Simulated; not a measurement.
**ZnO: random displacements**

The task, for ZnO: compute energies and forces of randomly disturbed cells.

Computed with an electronic-structure code (DFT LDA, scalar-relativistic, plane waves, PAW, unless a step's input says otherwise).

## 1. Starting point

Symmetry: P6_3mc, No. 186, hexagonal system. Conventional cell: a = 3.249 Å, b = 3.249 Å, c = 5.204 Å, α = 90.00°, β = 90.00°, γ = 120.00°. Zn (site symmetry 3m) is surrounded by 4 O at 1.97 to 1.99 Å. O (site symmetry 3m) has 4 Zn at 1.97 to 1.99 Å in its first shell of neighbours.

Structure file:

```
CELL_PARAMETERS angstrom
3.24940 0.00000 0.00000
-1.62470 2.81406 0.00000
0.00000 0.00000 5.20380
ATOMIC_POSITIONS crystal
Zn 0.33333 0.66667 0.00000
Zn 0.66667 0.33333 0.50000
O 0.33333 0.66667 0.38210
O 0.66667 0.33333 0.88210
```

No relaxation comes first: the listed cell is the starting point.

## 2. The reference cell

The reference gives a free energy of -7603.8867 eV, pressure -7.05 GPa, largest force 0.039 eV/Å and gap on the mesh 0.74 eV. It was computed beforehand with the settings of the runs below.

## 3. Next: random displacements

All atoms are moved at random with no net shift, in some cells together with a random strain.

## 4. At rms move = 0.526 Å

File input.yaml:

```yaml
crystal:
  lattice:
    - [3.2493987239, 0.0, 0.0]
    - [-1.6246993619, 2.8140618419, 0.0]
    - [0.0, 0.0, 5.2038]
  atoms:
    - { symbol: Zn, position: [0.2248661906, 0.7057088948, 0.0306925971] }
    - { symbol: Zn, position: [0.5792781176, 0.1862211705, 0.5837029287] }
    - { symbol: O, position: [0.4455382171, 0.8257170669, 0.3242994602] }
    - { symbol: O, position: [0.7503174747, 0.2823528678, 0.825505014] }
basis:
  ecutwfc: 420
kpoints:
  mp_grid: { grid: [12, 12, 6] }
hamiltonian:
  xc: lda
scf:
  occupations: { method: gaussian, width: 0.05 }
output:
  forces: true
  stress: true
  eigenvalues: true
```

The run is started by

```
$ dft run input.yaml --threads 2 --pin off --max-ram 5120MiB --backend cpu --events-out ev --progress --plain --runs-dir out
```

Output, cut to the lines that bear on the results:

```text
Warning: RAYON_NUM_THREADS=2 ignored (pool sized by the plan → 2); use --threads N
[...]
Pseudopotentials: kind: paw
Pseudopotential: Zn, paw, valence charge 12, recommended cutoff 420 eV (normal), Zn.paw
Pseudopotential: O, paw, valence charge 6, recommended cutoff 420 eV (normal), O.paw
Functional definition: SPW92
[...]
Crystal: 4 atoms, lattice volume = 47.584 Å³
Basis set: ecut = 420 eV, 941 PW (Γ)
Bands: 22, of which v1, the nominal top of the filled ones, is band 18 counted from 1 (17 counted from 0)
Symmetry: 1 space group operations
Space group: P1 (ITA 1), of the structure as read, at distance tolerance 3.6e-5 Å
k-points: 436 of 864 (time reversal used)
[...]
SCF converged after 9 iterations
Free energy (F): -7597.140629 eV
[...]
E sigma→0 (E₀):  -7597.140629 eV
Fermi energy:    7.887630 eV
[...]
--- Forces (eV/Å), atoms counted from 1 ---
  atom   1  Zn    -1.18039524    -0.79886593    -2.14008511
  atom   2  Zn    -8.23969693    -5.27156417   -28.17061890
  atom   3  O      1.13262803    -0.56831884     1.84336631
  atom   4  O      8.28748678     6.63875193    28.46739374
[...]
--- Stress (GPa, compression-positive) ---
       12.830652      11.053078      44.411265
       11.053078      11.251026      37.860757
       44.411265      37.860759     151.069237
  P = ⅓ Tr σ = 58.3836 GPa (583.836 kbar)
--- Band table (eV; the first three rows and the last of 436) ---
[... band rows left out ...]
[...]
```

Wall time 45 s (2 threads of Intel Xeon at 2.50GHz (Skylake/Cascade Lake), shared host); peak memory 0.71 GiB.

## 5. At rms move = 0.107 Å

File input.yaml:

```yaml
crystal:
  lattice:
    - [3.2493987239, 0.0, 0.0]
    - [-1.6246993619, 2.8140618419, 0.0]
    - [0.0, 0.0, 5.2038]
  atoms:
    - { symbol: Zn, position: [0.3207450046, 0.6606204403, -0.0179849025] }
    - { symbol: Zn, position: [0.7032361712, 0.3646550997, 0.5015479015] }
    - { symbol: O, position: [0.3349541986, 0.6677188203, 0.4053797047] }
    - { symbol: O, position: [0.6410646256, 0.3070056397, 0.8752572963] }
basis:
  ecutwfc: 420
kpoints:
  mp_grid: { grid: [12, 12, 6] }
hamiltonian:
  xc: lda
scf:
  occupations: { method: gaussian, width: 0.05 }
output:
  forces: true
  stress: true
  eigenvalues: true
```

The run is started by

```
$ dft run input.yaml --threads 2 --pin off --max-ram 5120MiB --backend cpu --events-out ev --progress --plain --runs-dir out
```

Output, cut to the lines that bear on the results:

```text
[...]
SCF converged after 8 iterations
Free energy (F): -7603.672984 eV
[...]
E sigma→0 (E₀):  -7603.672984 eV
Fermi energy:    7.242096 eV
[...]
--- Forces (eV/Å), atoms counted from 1 ---
  atom   1  Zn     0.00871967    -0.43723479     0.77468039
  atom   2  Zn    -0.79733493    -0.70582216    -0.28921972
  atom   3  O      0.72462639     0.60245713    -1.20106285
[...]
--- Stress (GPa, compression-positive) ---
       -3.281731       1.859224      -1.499358
        1.859224      -4.529385      -1.965078
       -1.499358      -1.965078      -6.619770
  P = ⅓ Tr σ = -4.8103 GPa (-48.103 kbar)
--- Band table (eV; the first three rows and the last of 436) ---
  k-point 0: bands = ["-11.1651", "-10.2178", "0.6492", "0.7669", "0.8936", "1.0724", "1.2129", "1.5582", "1.9899", "2.0124", "2.4450", "2.4589", "2.7083", "5.9923", "6.0701", "6.6071", "6.8456", "6.9205", "7.5637", "11.8083", "14.7420", "19.1198"]
[...]
```

Run time: 43 s. Hardware: 2 threads of Intel Xeon at 2.50GHz (Skylake/Cascade Lake), shared host; peak memory 0.71 GiB.

## 6. Changing settings: starting moments, spin_polarized true

File input.yaml:

```yaml
crystal:
  lattice:
    - [3.2493987239, 0.0, 0.0]
    - [-1.6246993619, 2.8140618419, 0.0]
    - [0.0, 0.0, 5.2038]
  atoms:
    - { symbol: Zn, position: [0.3207450046, 0.6606204403, -0.0179849025], spin: 3.0 }
    - { symbol: Zn, position: [0.7032361712, 0.3646550997, 0.5015479015], spin: 1.0 }
    - { symbol: O, position: [0.3349541986, 0.6677188203, 0.4053797047], spin: 3.0 }
    - { symbol: O, position: [0.6410646256, 0.3070056397, 0.8752572963], spin: 2.0 }
basis:
  ecutwfc: 420
kpoints:
  mp_grid: { grid: [12, 12, 6] }
hamiltonian:
  xc: lda
scf:
  occupations: { method: gaussian, width: 0.05 }
output:
  forces: true
  eigenvalues: true
  stress: true
magnetization:
  spin_polarized: true
```

The run is started by

```
$ dft run input.yaml --threads 2 --pin off --max-ram 5120MiB --backend cpu --events-out ev --progress --plain --runs-dir out
```

Output:

```text
Warning: RAYON_NUM_THREADS=2 ignored (pool sized by the plan → 2); use --threads N
Engine: dft, x86_64-unknown-linux-gnu
[... 4 set-up lines as earlier in the session ...]
  exchange = slater_x
  correlation = pw_c
Crystal: 4 atoms, lattice volume = 47.584 Å³
Basis set: ecut = 420 eV, 941 PW (Γ)
Bands: 27, of which v1, the nominal top of the filled ones, is band 18 counted from 1 (17 counted from 0)
[... 2 set-up lines as earlier in the session ...]
Magnetic group: BNS 1.1 (UNI 1), of the structure as read, at distance tolerance 3.6e-5 Å
k-points: 436 of 864 (time reversal used)
Non-local potential: Zn, projectors of the file, l = 0: 2, l = 1: 2, l = 2: 3, l = 3: 1
Non-local potential: O, projectors of the file, l = 0: 2, l = 1: 2, l = 2: 1
PAW form: soft (Blöchl's): semilocal exchange-correlation on the pseudo side does not see the compensation charge
PAW frozen core: Zn, regenerated for the run's functional, and the local potential with it (the file was generated under x = pbe(κ = 0.804, μ = 0.2195149727645171), c = pbe(β = 0.06672455060314922))
PAW frozen core: O, regenerated for the run's functional, and the local potential with it (the file was generated under x = pbe(κ = 0.804, μ = 0.2195149727645171), c = pbe(β = 0.06672455060314922))
PAW one-centre angular grid: Zn, 590 points (default); XC on 64 Gauss nodes
PAW one-centre angular grid: O, 110 points (default); XC on 64 Gauss nodes
Initial density: superposition of atomic densities (chi_scale 0.1, normalization cell, long waves kept (reshape's long-wave potential 0.04 eV rms))
Starting moments: Σ|m| = 9 μB on 4 of 4 sites
Initial wavefunctions: pseudopotential atomic-orbital guess
Functional: x = slater, c = lda
SCF iter   1: F=—  HF=-7598.623894 eV  |F-HF|=—  |Δ(HF+E_count)|=         —  Δρ=2.82e-1 (↑2.36e-1 ↓2.82e-1)  dr2=2.67e0  dr2_m=2.84e1  M=0.104 μB ∫|m|=1.138 μB  β_m=0.30  ethr=3.10e-3  ⟨swp⟩=6.6  Hψ=104690  notcnv=0
preconditioner: auto → Kerker (q_TF=auto, 2.604 Å⁻¹)  [metal: Δε(μ)=0.010 eV  Ē_g=17.119 eV  σ=0.050 eV  W_gap=0.11  n_scr=22 (ndim 8)  ℏωp=32.3 eV  f_vac=0.002  D(μ)=0.39/eV (n_scr^D=2)]
spin=Collinear: Kerker preconditioning applied to the charge; magnetization (m = ρ↑ − ρ↓) channel mixes plain (no charge-response kernel on spin).
SCF iter   2: F=—  HF=-7600.854121 eV  |F-HF|=—  |Δ(HF+E_count)|=    2.23e0  Δρ=1.99e-1 (↑1.70e-1 ↓1.99e-1)  dr2=8.17e-1  dr2_m=1.46e1  M=0.021 μB ∫|m|=0.878 μB  β_m=0.30  ethr=3.10e-3  ⟨swp⟩=2.1  Hψ=48970  notcnv=0  defer=1868
SCF iter   3: F=—  HF=-7602.124531 eV  |F-HF|=—  |Δ(HF+E_count)|=    1.27e0  Δρ=1.37e-1 (↑1.27e-1 ↓1.37e-1)  dr2=1.69e-1  dr2_m=7.54e0  M=0.004 μB ∫|m|=0.683 μB  β_m=0.30  ethr=2.27e-3  ⟨swp⟩=2.6  Hψ=42597  notcnv=0  defer=1872
SCF iter   4: F=—  HF=-7602.811525 eV  |F-HF|=—  |Δ(HF+E_count)|=   6.87e-1  Δρ=9.52e-2 (↑9.52e-2 ↓9.39e-2)  dr2=2.59e-2  dr2_m=3.89e0  M=0.002 μB ∫|m|=0.536 μB  β_m=0.30  ethr=4.70e-4  ⟨swp⟩=2.0  Hψ=44008  notcnv=0  defer=1872
SCF iter   5: F=—  HF=-7603.223288 eV  |F-HF|=—  |Δ(HF+E_count)|=   4.12e-1  Δρ=7.08e-2 (↑7.08e-2 ↓6.57e-2)  dr2=1.39e-2  dr2_m=2.03e0  M=0.002 μB ∫|m|=0.421 μB  β_m=0.30  ethr=7.19e-5  ⟨swp⟩=2.0  Hψ=44602  notcnv=0  defer=1869
SCF iter   6: F=—  HF=-7603.426884 eV  |F-HF|=—  |Δ(HF+E_count)|=   2.04e-1  Δρ=4.95e-2 (↑4.92e-2 ↓4.95e-2)  dr2=2.20e-3  dr2_m=1.06e0  M=0.000 μB ∫|m|=0.331 μB  β_m=0.30  ethr=3.87e-5  ⟨swp⟩=2.5  Hψ=47477  notcnv=0  defer=1858
SCF iter   7: F=—  HF=-7603.537990 eV  |F-HF|=—  |Δ(HF+E_count)|=   1.11e-1  Δρ=3.60e-2 (↑3.60e-2 ↓3.59e-2)  dr2=4.66e-4  dr2_m=5.63e-1  M=0.000 μB ∫|m|=0.260 μB  β_m=0.30  ethr=6.12e-6  ⟨swp⟩=2.0  Hψ=42279  notcnv=0  defer=1858
Mixer restart at iter 7: flushing history
spin-set hold released at iteration 7 (site moments contracting): the magnetisation degrees of freedom join the quasi-Newton model from the next iteration; the mixer history was flushed
SCF iter   8: F=—  HF=-7603.597965 eV  |F-HF|=—  |Δ(HF+E_count)|=   6.00e-2  Δρ=2.63e-2 (↑2.62e-2 ↓2.63e-2)  dr2=3.65e-4  dr2_m=3.01e-1  M=0.000 μB ∫|m|=0.204 μB  β_m=0.65  ethr=1.29e-6  ⟨swp⟩=2.0  Hψ=38634  notcnv=0  defer=1858
SCF iter   9: F=—  HF=-7603.672088 eV  |F-HF|=—  |Δ(HF+E_count)|=   7.41e-2  Δρ=2.25e-3 (↑2.25e-3 ↓1.58e-3)  dr2=3.57e-4  dr2_m=1.53e-3  M=0.000 μB ∫|m|=0.031 μB  β_m=0.82  ethr=1.01e-6  ⟨swp⟩=3.5  Hψ=55937  notcnv=0  defer=1858
SCF iter  10: F=—  HF=-7603.673119 eV  |F-HF|=—  |Δ(HF+E_count)|=   1.03e-3  Δρ=1.04e-3 (↑4.87e-4 ↓1.04e-3)  dr2=4.48e-4  dr2_m=1.50e-4  M=0.000 μB ∫|m|=0.010 μB  β_m=0.81  ethr=9.92e-7  ⟨swp⟩=2.0  Hψ=41029  notcnv=0  defer=1860
SCF iter  11: F=—  HF=-7603.673060 eV  |F-HF|=—  |Δ(HF+E_count)|=   5.96e-5  Δρ=4.47e-4 (↑4.47e-4 ↓3.07e-4)  dr2=1.29e-4  dr2_m=1.96e-5  M=0.000 μB ∫|m|=0.003 μB  β_m=0.69  ethr=9.92e-7  ⟨swp⟩=2.0  Hψ=36751  notcnv=0  defer=1858
SCF iter  12: F=—  HF=-7603.672997 eV  |F-HF|=—  |Δ(HF+E_count)|=   6.24e-5  Δρ=2.32e-4 (↑2.32e-4 ↓9.65e-5)  dr2=3.67e-5  dr2_m=3.52e-6  M=0.000 μB ∫|m|=0.001 μB  β_m=0.72  ethr=3.59e-7  ⟨swp⟩=2.0  Hψ=36282  notcnv=0  defer=1848
SCF iter  13: F=—  HF=-7603.672988 eV  |F-HF|=—  |Δ(HF+E_count)|=   9.24e-6  Δρ=4.50e-5 (↑4.50e-5 ↓3.51e-5)  dr2=8.77e-6  dr2_m=1.68e-7  M=0.000 μB ∫|m|=0.000 μB  β_m=0.86  ethr=1.02e-7  ⟨swp⟩=2.2  Hψ=36924  notcnv=0  defer=1848
SCF iter  14: F=—  HF=-7603.672985 eV  |F-HF|=—  |Δ(HF+E_count)|=   3.05e-6  Δρ=2.83e-5 (↑2.69e-5 ↓2.83e-5)  dr2=1.89e-6  dr2_m=1.76e-9  M=0.000 μB ∫|m|=0.000 μB  β_m=0.83  ethr=2.44e-8  ⟨swp⟩=2.6  Hψ=33480  notcnv=0  defer=1848
SCF iter  15: F=—  HF=-7603.672984 eV  |F-HF|=—  |Δ(HF+E_count)|=   6.67e-7  Δρ=1.36e-5 (↑1.36e-5 ↓1.13e-5)  dr2=5.16e-7  dr2_m=1.95e-9  M=0.000 μB ∫|m|=0.000 μB  β_m=0.82  ethr=5.25e-9  ⟨swp⟩=2.0  Hψ=36923  notcnv=0  defer=1848
SCF iter  16: F=—  HF=-7603.672984 eV  |F-HF|=—  |Δ(HF+E_count)|=   1.66e-7  Δρ=6.34e-6 (↑6.34e-6 ↓5.85e-6)  dr2=5.74e-8  dr2_m=2.82e-10  M=0.000 μB ∫|m|=0.000 μB  β_m=0.73  ethr=2.78e-10  ⟨swp⟩=7.8  Hψ=111378  notcnv=0
SCF iter  17: F=—  HF=-7603.672984 eV  |F-HF|=—  |Δ(HF+E_count)|=   2.16e-8  Δρ=3.09e-6 (↑2.76e-6 ↓3.09e-6)  dr2=1.36e-8  dr2_m=1.66e-10  M=0.000 μB ∫|m|=0.000 μB  β_m=0.67  ethr=1.60e-10  ⟨swp⟩=4.0  Hψ=72033  notcnv=0
SCF iter  18: F=-7603.672984 eV  HF=-7603.672984 eV  |F-HF|=3.31e-10  |Δ(HF+E_count)|=   3.35e-9  Δρ=1.11e-6 (↑1.11e-6 ↓1.07e-6)  dr2=3.62e-9  dr2_m=2.29e-11  M=0.000 μB ∫|m|=0.000 μB  ethr=3.79e-11  ⟨swp⟩=3.3  Hψ=57756  notcnv=0
SCF 1 converged in 18 iterations: F = -7603.672984 eV  dr2 = 3.62e-9
WARN: the starting moments were not kept: the SCF closed with an absolute magnetisation of 1.5e-6 μB, where they sum to 9 μB in size (4 sites). That is at most 0.1 of that sum. Measured as dr2_m measures the in/out step, that magnetisation stands 1.1e-12 eV from none, at or under the dr2_threshold of 1.0e-7 eV: it is no larger than a step whose dr2_m would equal this threshold. The system may hold no moment; this SCF shows only that its start led to no more than that. To try another start: raise the starting moments (crystal.atoms[].spin, magnetization.per_species, magnetization.initial_magnetization, or on a non-collinear deck that types none of these the spinor_matrix: blocks that start its atoms; where the total moment is fixed, keep their sum and leave initial_magnetization as it is; typed ones take the place of any that the run laid by itself, positive ones on a crystal's lanthanoids without a Hubbard term where scf.initial_density.shell_occupations: [] is typed) or, if the notice of its spin-set hold's release reads "site moments contracting" or "site moments show no strong build", lengthen the hold (scf.mixing.spin_hold: { on: { confirm: 4 } }). Each may lead to a state that holds a moment. A second SCF, from the converged charge density, with the starting moments and any scf.initial_density.shell_occupations laid on it anew, would have followed, and was not run: the deck does not ask for one (magnetization.retry_lost_moments is false, the default). To let it run, set magnetization.retry_lost_moments: true and run the deck again, where that key's refused combinations let it; where memory then withholds it, that run's warning says so.
SCF converged after 18 iterations
Magnetization: 0.0000 μB (18.0000 up, 18.0000 down)
Absolute magnetization: 0.0000 μB (∫|ρ↑−ρ↓|, with the PAW one-centre terms)
Spin contamination: 0.0000 ħ² per cell (⟨S²⟩ above its minimum at these occupations)
Per-site moments (μB) at R_I (Å): [(-4.036482500501378e-8, 0.7845488760243805), (5.3266935775275286e-8, 0.7619940707869219), (-5.592349138012869e-7, 0.7619940707869219), (3.8555891537922343e-7, 0.7845488760243805)]
Free energy (F): -7603.672984 eV
Harris-Foulkes:  -7603.672984 eV  (|F-HF|=3.31e-10)
Internal energy: -7603.672984 eV  (E = F + TS)
E sigma→0 (E₀):  -7603.672984 eV
Fermi energy:    7.242034 eV
--- Per-component energies (eV) ---
  E_band       = 47.870409
  E_kinetic    = 609.830967
  E_local      = -4031.344184  (includes V_loc(G=0)·N_el)
  E_nonlocal   = 1343.774361
  E_hartree    = 1649.389789
  E_xc         = -413.670214
  E_vxc        = -290.603404  (∫ρ·V_xc dr)
  E_paw        = -3814.516343  (= ΣΔE_a)
  E_vpaw       = -882.572602  (= ΣTr[D̂ρ^β])
  E_aug_tail   = 0.004180  (compensation charges beyond the density's cutoff)
  E_ewald      = -2950.449666
  E_core_change = 3.308126  (= ΣΔE_core)
  E_smearing   = -0.000000  (= −TS)
  E_closure    = -0.000000  (closes the sum)
  Σ components = -7603.672984   (vs F -7603.672984, Δ=0.00e0)
--- Forces (eV/Å), atoms counted from 1 ---
  atom   1  Zn     0.00872220    -0.43723439     0.77466916
  atom   2  Zn    -0.79734364    -0.70583290    -0.28920942
  atom   3  O      0.72462829     0.60245908    -1.20105456
  atom   4  O      0.06399106     0.54060549     0.71557239
  max |Σ_I F_I| component: 2.24e-5 eV/Å
--- Stress (GPa, compression-positive) ---
       -3.281647       1.859216      -1.499337
        1.859216      -4.529283      -1.965052
       -1.499337      -1.965052      -6.619639
  P = ⅓ Tr σ = -4.8102 GPa (-48.102 kbar)
--- Band table (eV; the first three rows and the last of 872) ---
  k-point 0 ↑: bands = ["-11.1651", "-10.2179", "0.6493", "0.7670", "0.8937", "1.0724", "1.2128", "1.5581", "1.9900", "2.0125", "2.4449", "2.4588", "2.7083", "5.9924", "6.0702", "6.6070", "6.8455", "6.9204", "7.5637", "11.8083", "14.7420", "19.1198", "19.4940", "20.7001", "20.7729", "21.0288", "22.9991"]
  k-point 1 ↑: bands = ["-11.1288", "-10.2598", "0.6378", "0.7656", "0.8590", "1.0542", "1.2022", "1.4234", "2.0028", "2.0251", "2.4497", "2.4560", "3.0249", "6.0088", "6.0844", "6.1067", "6.8212", "6.8985", "8.1779", "11.6132", "14.8962", "19.1434", "19.4408", "19.8637", "20.5950", "20.6996", "23.3863"]
  k-point 2 ↑: bands = ["-11.0431", "-10.3568", "0.6097", "0.7555", "0.8198", "1.0186", "1.1690", "1.2526", "2.0298", "2.0506", "2.4436", "2.4553", "3.6857", "5.3223", "6.1198", "6.1549", "6.7427", "6.8422", "9.1636", "11.0492", "15.3738", "18.2774", "19.2388", "19.3701", "20.1732", "20.4264", "23.9643"]
  k-point 435 ↓: bands = ["-10.4879", "-9.9322", "0.3506", "0.7058", "1.1547", "1.4467", "1.5506", "1.6956", "2.1130", "2.2441", "2.4822", "2.5591", "2.8370", "3.0749", "4.9610", "5.3300", "5.4471", "5.7822", "12.2194", "12.3857", "14.8266", "15.4158", "17.2031", "18.0306", "20.2027", "21.0599", "22.5548"]
```

Wall time 3.2 min (2 threads of Intel Xeon at 2.50GHz (Skylake/Cascade Lake), shared host); peak memory 1.1 GiB.

| run | ending | energy change | pressure (GPa) | gap (eV) | force (eV/Å) | cycles | time |
| --- | --- | --- | --- | --- | --- | --- | --- |
| step 5 | converged | 0 | -4.8 | 0.64 | 1.53 | 8 | 43 s |
| variant | converged | 0.0 meV/atom | -4.8 | 0.64 | 1.53 | 18 | 3.2 min |

With the changed spin polarisation the energy stays within 0.5 meV/atom: no moment survives, so both runs end on the same non-magnetic state.

## 7. Point rms move = 0.081 Å

File input.yaml:

```yaml
crystal:
  lattice:
    - [3.2080044775, 0.0093455451, 0.0057209127]
    - [-1.5959087592, 2.8036348566, 0.0167901861]
    - [0.0091618444, 0.0363382253, 5.2595231895]
  atoms:
    - { symbol: Zn, position: [0.3382500324, 0.6587593594, -8.8016e-06] }
    - { symbol: Zn, position: [0.6782778748, 0.3086147488, 0.4934529847] }
    - { symbol: O, position: [0.317004503, 0.6800530409, 0.38984965] }
    - { symbol: O, position: [0.6664675898, 0.3525728509, 0.8809061669] }
basis:
  ecutwfc: 420
kpoints:
  mp_grid: { grid: [12, 12, 6] }
hamiltonian:
  xc: lda
scf:
  occupations: { method: gaussian, width: 0.05 }
output:
  forces: true
  stress: true
  eigenvalues: true
  write_density: true
  write_potential: true
  elf: true
  volumetric_format: npy
```

The run is started by

```
$ dft run input.yaml --threads 2 --pin off --max-ram 5120MiB --backend cpu --events-out ev --progress --plain --runs-dir out
```

Output, cut to the lines that bear on the results:

```text
[...]
SCF converged after 8 iterations
Free energy (F): -7603.721673 eV
[...]
E sigma→0 (E₀):  -7603.721673 eV
Fermi energy:    7.267360 eV
[...]
--- Forces (eV/Å), atoms counted from 1 ---
  atom   1  Zn    -0.65474237     0.54054956     0.20139250
  atom   2  Zn    -0.82774325     0.56642454     0.71660216
  atom   3  O      0.82591797    -0.51048565    -0.79874375
[...]
--- Stress (GPa, compression-positive) ---
       -2.063574       1.417918      -2.423191
        1.417918      -2.423438       1.122342
       -2.423190       1.122342      -9.239508
  P = ⅓ Tr σ = -4.5755 GPa (-45.755 kbar)
--- Band table (eV; the first three rows and the last of 436) ---
  k-point 0: bands = ["-11.0593", "-10.2759", "0.7355", "0.9197", "0.9696", "1.1611", "1.2609", "1.2811", "2.1665", "2.1969", "2.3704", "2.3948", "2.8069", "6.0497", "6.2210", "6.6701", "6.8213", "6.8664", "7.6683", "11.9577", "14.7555", "19.5979"]
[...]
```

Wall time 54 s (2 threads of Intel Xeon at 2.50GHz (Skylake/Cascade Lake), shared host); peak memory 0.69 GiB.

Density in a lattice plane of the grid's cell (edges 3.21 and 5.26 Å, at 0.309 of the third edge), which holds Zn and O.

Ten even steps from '0' (0.05 e/Å³) to '9' (33.41 e/Å³):
```
00000000111000
00000000121000
00000000111000
00000000010000
00000000000000
00000000000000
00000000000000
00000000000000
00000000144100
00000000399300
00000000266200
00000000011000
00000000000000
00000000000000
00000000000000
00000000000000
00000000000000
00000000000000
00000000000000
00000000000000
```
Columns run along the first of these edges and rows up along the second, over one cell in 14 and 20 even steps from the bottom left corner. Atoms in the plane (fractional): Zn at (0.68, 0.49), O at (0.67, 0.88).

ELF in the same plane.

Ten even steps from ' ' (0.00) to '@' (0.80):
```
::......::==%%@@@@%%@@@@%%++
::......::**@@@@##++##@@@@**
--......--**@@@@##++##@@@@##
::..  ..::++%%@@@@@@@@@@%%++
..      ..--**%%@@@@@@%%**--
          ..::--====----::..
..        ..................
..................    ......
................        ..::
..::----::....            ..
::--====::......        ....
::==++==--........    ......
::======--......::::::::....
::------::........::::......
..::::::....    ............
..........                  
............                
..............::------::....
....::::..::--++######**==::
....::::..--**%%@@@@@@@@##--
```
Columns run along the first of these edges and rows up along the second, over one cell in 14 and 20 even steps from the bottom left corner. Atoms in the plane (fractional): Zn at (0.68, 0.49), O at (0.67, 0.88).

Both are smooth fields of the valence electrons: close to the nuclei they are not physical.

Maxima of ELF outside the ion cores: 0.83 in the shell around O, 0.6 Å from O.

(Continued in part 2 of 3.)
